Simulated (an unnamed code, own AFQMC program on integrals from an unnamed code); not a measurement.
# GaBGeH (doublet): quantum Monte Carlo beside coupled cluster at distance B1–H4 = 3.990 Å, cc-pVDZ, part 2 of 2

unnamed code, Gaussian basis, and an in-house AFQMC program on its integrals; all values are calculated; cc-pVDZ, frozen cores. Earlier steps stand in the parts before.

### 12 CCSDT(Q) on ROHF

Contents of in.yaml:

```yaml
crystal:
  periodic: [false, false, false]
  atoms:
    - {symbol: B, position_ang: [0.000000, 1.510160, 0.306184]}
    - {symbol: Ge, position_ang: [0.000000, -0.179438, 1.185939]}
    - {symbol: Ga, position_ang: [0.000000, -0.122838, -1.266634]}
    - {symbol: H, position_ang: [0.000000, 5.231097, -1.134208]}
basis:
  gaussian: {orbitals: cc-pVDZ}
magnetization: {spin_polarized: false, initial_magnetization: 1}
correlation: {method: ccsdt_q, electrons: outside_noble_gas}
```

Run with:

```
dft run in.yaml --threads 1 --pin off --events-out ev --progress --plain --max-ram 1843MiB
```

Output (excerpt; [...] marks lines left out):

```text
Functional definition: HF
  name "HF"
  cite "Fock, Z. Phys. 61, 126 (1930) doi:10.1007/BF01340294"
  parent pbe
[...]
1427 factors; integrals over basis functions are off by at most 1.8e-7 eV
[...]
mean field -109486.86031591 eV, -4023.5679037502 hartree, gradient 2.6e-6 eV, S^2 0.750000; 9 other end points of the search recorded, 0 dependent functions left out
[...]
determinant -109486.86031591 eV, -4023.5679037502 hartree, with singles and doubles -109493.81921597 eV, -4023.8236386107 hartree
determinant -109486.01065381 eV, -4023.5366792442 hartree, with singles and doubles -109492.48909322 eV, -4023.7747575011 hartree
determinant -109485.53806730 eV, -4023.5193120100 hartree, with singles and doubles -109491.51370114 eV, -4023.7389125035 hartree
unrestricted determinant -109488.16105757 eV, -4023.6157051246 hartree, S^2 1.9489
29 core orbitals not correlated: weight in the atoms' cores, before any rotation towards them, 0.999 or more for the frozen orbitals, at most 0.002 for the correlated occupied ones
reference -109486.86031591 eV, -4023.5679037502 hartree; 6, 5 occupied and 38, 39 virtual orbitals, 1427 factors
second order -6.34998263 eV of doubles, -0.00014748 eV of singles
cycle   1  -6.38655046 eV  change   -3.6e-2 eV  update   1.7e-1
[...]
cycle  49  -7.61051292 eV  change    2.0e-7 eV  update   1.3e-6
perturbative correction -0.09194864 eV, -0.0033790501 hartree
Total energy: -109494.56277746 eV, -4023.8509639915 hartree
```

Run time: 2.2 min. Hardware: 1 thread of Arm Neoverse V2, shared host; peak memory 0.63 GiB.

From the report: correlation -7.7025 eV; T1 0.044; largest double amplitude 0.26.

### 13 Phaseless AFQMC, CISD trial on ROHF

It reads the integrals that the CCSD(T) run on this determinant wrote.

Run with:

```
afqmc ham --method phaseless --trial cisd --walkers 60 --populations 1 --least-time 40 --time-step 0.005 --steps-per-block 50 --equilibration-blocks 40 --max-blocks 300 --target-error 0.0008 --factor-cut 1e-05 --start spin_pure --seed 1162 --release-times 0.24,0.51,0.99,1.62,2.4 --release-step 0.03 --release-every 4 --taylor-order 6
```

Output:

```text
orbitals 44  electrons 6 5  factors 356 of 825
reference energy -4023.56789856 Eh
CCSD correlation -0.25575659 Eh in 29 cycles, weight of the determinant in the CISD state 0.7512
energy of the start -4023.823655 Eh
 block  time / (1/Eh)  mean weight  energy / Eh
     1     0.250  0.9994  -4023.818591
     2     0.500  0.9999  -4023.818513
     3     0.750  1.0005  -4023.823296
     4     1.000  1.0013  -4023.826035
     5     1.250  1.0009  -4023.826499
     6     1.500  0.9994  -4023.827225
     7     1.750  0.9991  -4023.828193
     8     2.000  1.0009  -4023.833979
     9     2.250  0.9978  -4023.828350
    10     2.500  1.0009  -4023.834541
    17     4.250  0.9989  -4023.838412
    25     6.250  1.0016  -4023.848976
    33     8.250  0.9988  -4023.846836
    41    10.250  0.9991  -4023.841757
    49    12.250  1.0000  -4023.837639
    57    14.250  0.9982  -4023.845254
    65    16.250  1.0017  -4023.833498
    73    18.250  0.9906  -4023.836934
    81    20.250  1.0008  -4023.836424
    89    22.250  1.0013  -4023.846872
    97    24.250  1.0000  -4023.843104
   105    26.250  0.9994  -4023.846184
   113    28.250  0.9993  -4023.849754
   121    30.250  1.0016  -4023.854295
   129    32.250  0.9981  -4023.835674
   137    34.250  1.0014  -4023.838963
   145    36.250  1.0004  -4023.837859
   153    38.250  0.9999  -4023.843724
   161    40.250  0.9992  -4023.840684
   169    42.250  1.0012  -4023.857350
   177    44.250  0.9981  -4023.843699
   185    46.250  0.9982  -4023.834811
   193    48.250  1.0004  -4023.846643
   201    50.250  1.0006  -4023.848996
   209    52.250  0.9976  -4023.863568
   217    54.250  0.9996  -4023.835745
   225    56.250  1.0005  -4023.848786
   233    58.250  0.9988  -4023.854974
   241    60.250  1.0014  -4023.831934
   249    62.250  0.9999  -4023.851887
   257    64.250  0.9991  -4023.854266
   265    66.250  1.0018  -4023.860572
   273    68.250  1.0006  -4023.850272
   281    70.250  0.9994  -4023.827973
   289    72.250  1.0010  -4023.848738
   297    74.250  0.9986  -4023.841314
   305    76.250  0.9998  -4023.840262
   313    78.250  0.9987  -4023.825049
   321    80.250  1.0012  -4023.847765
   329    82.250  1.0010  -4023.828541
   337    84.250  1.0002  -4023.854986
blocks merged  error / Eh  count
     1  0.000685  300
     2  0.000869  150
     4  0.001111  75
     8  0.001311  37
    16  0.001337  18
    32  0.001327  9
released: time / (1/Eh)  energy / Eh  error  mean overlap
  0.24  -4023.844160  0.001012  1.0041
  0.51  -4023.844588  0.001040  1.0080
  0.99  -4023.847884  0.001116  0.9899
  1.62  -4023.848235  0.001358  0.9878
  2.40  -4023.846961  0.001487  1.0048
energy -4023.843513 +/- 0.001337 Eh
```

Hardware: 1 thread of Arm Neoverse V2, shared host.

Energy -109494.3600 ± 0.0364 eV. Caveats: constraint bias not in the error; error above the target.

### 14 All levels side by side

On the UHF determinant, counted from CCSDT(Q) (a yardstick, not exact):

| level | energy (eV) | from CCSDT(Q) (kJ/mol) | statistical error (kJ/mol) |
| --- | --- | --- | --- |
| HF | -109488.1125 | +621.5 |  |
| MP2 | -109493.0399 | +146.1 |  |
| CCSD | -109493.9528 | +58.0 |  |
| CCSD(T) | -109494.3999 | +14.9 |  |
| CCSDT(Q) | -109494.5543 | 0.0 |  |
| Phaseless AFQMC, CISD trial, step 0.005, 60 walkers | -109494.4792 | +7.2 | 3.7 |

On the ROHF determinant, counted from CCSDT(Q) (a yardstick, not exact):

| level | energy (eV) | from CCSDT(Q) (kJ/mol) | statistical error (kJ/mol) |
| --- | --- | --- | --- |
| HF | -109486.8602 | +743.2 |  |
| MP2 | -109493.2103 | +130.5 |  |
| CCSD | -109493.8197 | +71.7 |  |
| CCSD(T) | -109494.4410 | +11.8 |  |
| CCSDT(Q) | -109494.5628 | 0.0 |  |
| Phaseless AFQMC, CISD trial, step 0.005, 60 walkers | -109494.3600 | +19.6 | 3.5 |

The functionals' totals stand on their own zeros and serve differences with other points: PBE -109563.488 eV; r2SCAN -109579.785 eV; PBE0 -109565.895 eV; B3LYP -109583.512 eV; wB97M-V -109574.349 eV; B2PLYP -109557.306 eV.

### 15 Summary of results

The summary covers parts 1 to 2.

| quantity | value |
| --- | --- |
| CCSD(T) on UHF from CCSDT(Q) | +14.9 kJ/mol |
| Phaseless AFQMC, CISD trial on UHF from CCSDT(Q) | +7.2 ± 3.7 kJ/mol |
| CCSD(T) on ROHF from CCSDT(Q) | +11.8 kJ/mol |
| Phaseless AFQMC, CISD trial on ROHF from CCSDT(Q) | +19.6 ± 3.5 kJ/mol |

In words: On UHF the phaseless walk with the CISD trial lies +7.2 kJ/mol from CCSDT(Q), within three error bars. On ROHF the phaseless walk with the CISD trial lies +19.6 kJ/mol from CCSDT(Q), 6 times its error bar. Error bars are statistical and leave out the constraint, the time step and what remains of the start.
